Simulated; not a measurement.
**The first electron to leave Hs²⁺**

Aim: remove one electron from each of the outer sub-shells of Hs²⁺ ([Rn] 5f14 6d(3/2: 4, 5/2: 0) 7s2) in turn, let the ion relax, and find the cheapest removal. The parent's configuration is the lowest that an earlier search found at this level.

Method: Dirac Kohn-Sham, PBE, spin-unpolarised, spherical densities, finite nucleus. Code: a radial shooting solver on a logarithmic mesh, Libxc functionals.

2 further runs of the same task are left out: 2 set aside as unsound or not needed.

## (1) What is computed

| Item | Value |
| --- | --- |
| element | hassium (Z = 108) |
| charge | +2 |
| electrons | 106 |
| configuration | [Rn] 5f14 6d(3/2: 4, 5/2: 0) 7s2 |
| nuclear rms radius | 5.9666 fm |

In the logs a row gives level, spin channel, occupation and eigenvalue; Etot, Ekin, Encl (electron-nucleus), Eh (Hartree) and Exc are energies, all in hartree; err is the last residual, it the number of iterations.

A shell typed twice in an input gives the lower j, then the higher j.

## (2) The parent, Hs²⁺

The parent was computed earlier with the same settings: E = -42860.383591 hartree. Its outer levels (eV):

```csv
level,occupation,energy (eV)
6s1/2,2,-124.13
6p1/2,2,-91.588
5f5/2,6,-65.205
6p3/2,4,-60.868
5f7/2,8,-60.712
6d3/2,4,-25.170
7s1/2,2,-24.303
6d5/2,0,-22.856
```

## (3) Remove 7s1/2: [Rn] 5f14 6d(3/2: 4, 5/2: 0) 7s1

Input:

```text
Z 108
configuration [Rn] 5f14 6d4 6d0 7s1
relativity Dirac
functional pbe,pbe
spin unpolarised
j_filling energy
nucleus finite rms 5.9666 fm
c 137.035999084
```

What it wrote:

```text
1s1/2   1   2.0000       -6376.14476064
2s1/2   1   2.0000       -1273.47077370
2p1/2   1   2.0000       -1238.60299788
2p3/2   1   4.0000        -914.03580343
3s1/2   1   2.0000        -338.23612144
3p1/2   1   2.0000        -321.37817703
3p3/2   1   4.0000        -243.57270065
3d3/2   1   4.0000        -217.11953291
3d5/2   1   6.0000        -203.21806199
4s1/2   1   2.0000         -95.15692562
4p1/2   1   2.0000         -87.01860510
4p3/2   1   4.0000         -65.18709573
4d3/2   1   4.0000         -52.46938555
4d5/2   1   6.0000         -48.80857561
4f5/2   1   6.0000         -32.08001195
4f7/2   1   8.0000         -31.02020229
5s1/2   1   2.0000         -24.40321325
5p1/2   1   2.0000         -20.85220365
5p3/2   1   4.0000         -14.80458159
5d3/2   1   4.0000          -9.62336281
5d5/2   1   6.0000          -8.75039933
5f5/2   1   6.0000          -2.77772291
5f7/2   1   8.0000          -2.61245692
6s1/2   1   2.0000          -4.94173278
6p1/2   1   2.0000          -3.74523122
6p3/2   1   4.0000          -2.61226991
6d3/2   1   4.0000          -1.28202672
6d5/2   1   0.0000          -1.19160127
7s1/2   1   1.0000          -1.21242671
Etot -42859.33212014389
Ekin 58843.24277610191
Encl -116416.50935283166
Eh 15365.719239041664
Exc -651.7847824558037
err 8.64144743548844e-09
it 15
```

E − E(parent) = 28.612 eV.

## (4) Remove 6d3/2: [Rn] 5f14 6d(3/2: 3, 5/2: 0) 7s2

Changes since step 3:

```diff
@@ -1,3 +1,3 @@
 Z 108
-configuration [Rn] 5f14 6d4 6d0 7s1
+configuration [Rn] 5f14 6d3 6d0 7s2
 relativity Dirac
```

What it wrote:

```text
1s1/2   1   2.0000       -6376.24001527
2s1/2   1   2.0000       -1273.57178587
2p1/2   1   2.0000       -1238.70353167
2p3/2   1   4.0000        -914.13715190
3s1/2   1   2.0000        -338.33521648
3p1/2   1   2.0000        -321.47741147
3p3/2   1   4.0000        -243.67162977
3d3/2   1   4.0000        -217.21914241
3d5/2   1   6.0000        -203.31749738
4s1/2   1   2.0000         -95.25497443
4p1/2   1   2.0000         -87.11668194
4p3/2   1   4.0000         -65.28506194
4d3/2   1   4.0000         -52.56747149
4d5/2   1   6.0000         -48.90661494
4f5/2   1   6.0000         -32.17792922
4f7/2   1   8.0000         -31.11809584
5s1/2   1   2.0000         -24.50030812
5p1/2   1   2.0000         -20.94931659
5p3/2   1   4.0000         -14.90175708
5d3/2   1   4.0000          -9.72079522
5d5/2   1   6.0000          -8.84792013
5f5/2   1   6.0000          -2.87403730
5f7/2   1   8.0000          -2.70849729
6s1/2   1   2.0000          -5.03595582
6p1/2   1   2.0000          -3.83629629
6p3/2   1   4.0000          -2.69267824
6d3/2   1   3.0000          -1.34469014
6d5/2   1   0.0000          -1.25039209
7s1/2   1   2.0000          -1.25279663
Etot -42859.25142436061
Ekin 58844.14203508354
Encl -116407.4395821138
Eh 15355.67653291384
Exc -651.6304102441926
err 9.32372606862792e-09
it 15
```

E − E(parent) = 30.808 eV.

## (5) Remove 5f7/2: [Rn] 5f(5/2: 6, 7/2: 7) 6d(3/2: 4, 5/2: 0) 7s2

Changes since step 4:

```diff
@@ -1,3 +1,3 @@
 Z 108
-configuration [Rn] 5f14 6d3 6d0 7s2
+configuration [Rn] 5f6 5f7 6d4 6d0 7s2
 relativity Dirac
```

What it wrote:

```text
1s1/2   1   2.0000       -6376.51316556
2s1/2   1   2.0000       -1273.86256092
2p1/2   1   2.0000       -1238.98905534
2p3/2   1   4.0000        -914.42973962
3s1/2   1   2.0000        -338.65289401
3p1/2   1   2.0000        -321.79326172
3p3/2   1   4.0000        -243.99010697
3d3/2   1   4.0000        -217.53553976
3d5/2   1   6.0000        -203.63515463
4s1/2   1   2.0000         -95.56691629
4p1/2   1   2.0000         -87.42871413
4p3/2   1   4.0000         -65.59427640
4d3/2   1   4.0000         -52.87721684
4d5/2   1   6.0000         -49.21576785
4f5/2   1   6.0000         -32.49115383
4f7/2   1   8.0000         -31.43092388
5s1/2   1   2.0000         -24.79537379
5p1/2   1   2.0000         -21.24251293
5p3/2   1   4.0000         -15.17995279
5d3/2   1   4.0000          -9.98918377
5d5/2   1   6.0000          -9.11007655
5f5/2   1   6.0000          -3.10145202
5f7/2   1   7.0000          -2.93113474
6s1/2   1   2.0000          -5.19834740
6p1/2   1   2.0000          -3.98140505
6p3/2   1   4.0000          -2.79542496
6d3/2   1   4.0000          -1.40547686
6d5/2   1   0.0000          -1.30377630
7s1/2   1   2.0000          -1.27910431
Etot -42857.806918164155
Ekin 58844.26657498875
Encl -116378.67343648488
Eh 15327.706266845602
Exc -651.1063235136291
err 8.212167184655849e-09
it 15
```

E − E(parent) = 70.115 eV.

## (6) Remove 6p3/2: [Hg] 5f14 6p(1/2: 2, 3/2: 3) 6d(3/2: 4, 5/2: 0) 7s2

Changes since step 5:

```diff
@@ -1,3 +1,3 @@
 Z 108
-configuration [Rn] 5f6 5f7 6d4 6d0 7s2
+configuration [Hg] 5f14 6p2 6p3 6d4 6d0 7s2
 relativity Dirac
```

What it wrote:

```text
1s1/2   1   2.0000       -6376.34187445
2s1/2   1   2.0000       -1273.66176422
2p1/2   1   2.0000       -1238.79624009
2p3/2   1   4.0000        -914.22660868
3s1/2   1   2.0000        -338.42117136
3p1/2   1   2.0000        -321.56375364
3p3/2   1   4.0000        -243.75755116
3d3/2   1   4.0000        -217.30463289
3d5/2   1   6.0000        -203.40287667
4s1/2   1   2.0000         -95.34095662
4p1/2   1   2.0000         -87.20274025
4p3/2   1   4.0000         -65.37099541
4d3/2   1   4.0000         -52.65327315
4d5/2   1   6.0000         -48.99236299
4f5/2   1   6.0000         -32.26349937
4f7/2   1   8.0000         -31.20366646
5s1/2   1   2.0000         -24.58497244
5p1/2   1   2.0000         -21.03400943
5p3/2   1   4.0000         -14.98626895
5d3/2   1   4.0000          -9.80475484
5d5/2   1   6.0000          -8.93155275
5f5/2   1   6.0000          -2.95297713
5f7/2   1   8.0000          -2.78674185
6s1/2   1   2.0000          -5.10571918
6p1/2   1   2.0000          -3.90154839
6p3/2   1   3.0000          -2.74510532
6d3/2   1   4.0000          -1.38091272
6d5/2   1   0.0000          -1.28333950
7s1/2   1   2.0000          -1.27139891
Etot -42857.89526660746
Ekin 58842.757323288046
Encl -116396.35691894294
Eh 15347.183405195103
Exc -651.4790761476654
err 9.43851955441271e-09
it 15
```

E − E(parent) = 67.711 eV.

## (7) Ion rearranged (move 7s1/2 to 7p1/2 after a removal): [Rn] 5f14 6d(3/2: 4, 5/2: 0) 7p(1/2: 1, 3/2: 0)

Changes since step 6:

```diff
@@ -1,3 +1,3 @@
 Z 108
-configuration [Hg] 5f14 6p2 6p3 6d4 6d0 7s2
+configuration [Rn] 5f14 6d4 6d0 7p1 7p0
 relativity Dirac
```

What it wrote:

```text
1s1/2   1   2.0000       -6376.18248321
2s1/2   1   2.0000       -1273.50858725
2p1/2   1   2.0000       -1238.64065343
2p3/2   1   4.0000        -914.07358056
3s1/2   1   2.0000        -338.27423517
3p1/2   1   2.0000        -321.41625200
3p3/2   1   4.0000        -243.61084079
3d3/2   1   4.0000        -217.15764115
3d5/2   1   6.0000        -203.25619115
4s1/2   1   2.0000         -95.19524301
4p1/2   1   2.0000         -87.05691385
4p3/2   1   4.0000         -65.22540464
4d3/2   1   4.0000         -52.50769538
4d5/2   1   6.0000         -48.84688479
4f5/2   1   6.0000         -32.11833298
4f7/2   1   8.0000         -31.05852465
5s1/2   1   2.0000         -24.44143956
5p1/2   1   2.0000         -20.89041299
5p3/2   1   4.0000         -14.84268700
5d3/2   1   4.0000          -9.66140165
5d5/2   1   6.0000          -8.78840155
5f5/2   1   6.0000          -2.81547853
5f7/2   1   8.0000          -2.65016020
6s1/2   1   2.0000          -4.97924159
6p1/2   1   2.0000          -3.78231563
6p3/2   1   4.0000          -2.64738316
6d3/2   1   4.0000          -1.31179929
6d5/2   1   0.0000          -1.22012686
7p1/2   1   1.0000          -0.95087498
7p3/2   1   0.0000          -0.78075843
Etot -42859.0500324532
Ekin 58842.72949585703
Encl -116411.81777368668
Eh 15361.766821769925
Exc -651.7285763934708
err 8.787814447022808e-09
it 15
```

E − E(parent) = 36.288 eV.

## (8) Ion rearranged (move 7s1/2 to 6d5/2 after a removal): [Rn] 5f14 6d(3/2: 4, 5/2: 1)

Changes since step 7:

```diff
@@ -1,3 +1,3 @@
 Z 108
-configuration [Rn] 5f14 6d4 6d0 7p1 7p0
+configuration [Rn] 5f14 6d4 6d1
 relativity Dirac
```

What it wrote:

```text
1s1/2   1   2.0000       -6376.07215361
2s1/2   1   2.0000       -1273.39205441
2p1/2   1   2.0000       -1238.52504543
2p3/2   1   4.0000        -913.95670436
3s1/2   1   2.0000        -338.15789240
3p1/2   1   2.0000        -321.29988969
3p3/2   1   4.0000        -243.49456747
3d3/2   1   4.0000        -217.04083544
3d5/2   1   6.0000        -203.13946253
4s1/2   1   2.0000         -95.07935376
4p1/2   1   2.0000         -86.94101787
4p3/2   1   4.0000         -65.10956662
4d3/2   1   4.0000         -52.39174491
4d5/2   1   6.0000         -48.73095620
4f5/2   1   6.0000         -32.00245351
4f7/2   1   8.0000         -30.94265980
5s1/2   1   2.0000         -24.32619541
5p1/2   1   2.0000         -20.77518053
5p3/2   1   4.0000         -14.72754029
5d3/2   1   4.0000          -9.54605163
5d5/2   1   6.0000          -8.67298517
5f5/2   1   6.0000          -2.70079895
5f7/2   1   8.0000          -2.53569140
6s1/2   1   2.0000          -4.86551077
6p1/2   1   2.0000          -3.67120155
6p3/2   1   4.0000          -2.54600380
6d3/2   1   4.0000          -1.22989689
6d5/2   1   1.0000          -1.14259217
Etot -42859.30387159867
Ekin 58842.138064054765
Encl -116423.24119636649
Eh 15373.712133163004
Exc -651.9128724499446
err 1.0801246761763304e-08
it 15
```

E − E(parent) = 29.381 eV.

## (9) Summary of results

```csv
case,final configuration,Δ-SCF (eV),−ε of the level emptied (eV)
remove 7s1/2,"[Rn] 5f14 6d(3/2: 4, 5/2: 0) 7s1",28.612,24.303
ion rearranged (move 7s1/2 to 6d5/2 after a removal),"[Rn] 5f14 6d(3/2: 4, 5/2: 1)",29.381,-
remove 6d3/2,"[Rn] 5f14 6d(3/2: 3, 5/2: 0) 7s2",30.808,25.170
ion rearranged (move 7s1/2 to 7p1/2 after a removal),"[Rn] 5f14 6d(3/2: 4, 5/2: 0) 7p(1/2: 1, 3/2: 0)",36.288,-
remove 6p3/2,"[Hg] 5f14 6p(1/2: 2, 3/2: 3) 6d(3/2: 4, 5/2: 0) 7s2",67.711,60.868
remove 5f7/2,"[Rn] 5f(5/2: 6, 7/2: 7) 6d(3/2: 4, 5/2: 0) 7s2",70.115,60.712
```

**Reading.** The 7s1/2 electron leaves first, at 28.612 eV; the next cheapest, 6d3/2, costs 30.808 eV. 7s1/2 is also the highest occupied level of the parent. NIST lists 29.3 eV (semi-empirical); its ground configuration differs from the one found lowest here for the parent. Spin polarisation and multiplet splitting are left out, so open shells lie too high by an amount that depends on their filling.

Timing: 7 timed runs behind this took 0.22 to 0.24 s of wall time each (median 0.23 s), on one thread (processor not recorded).
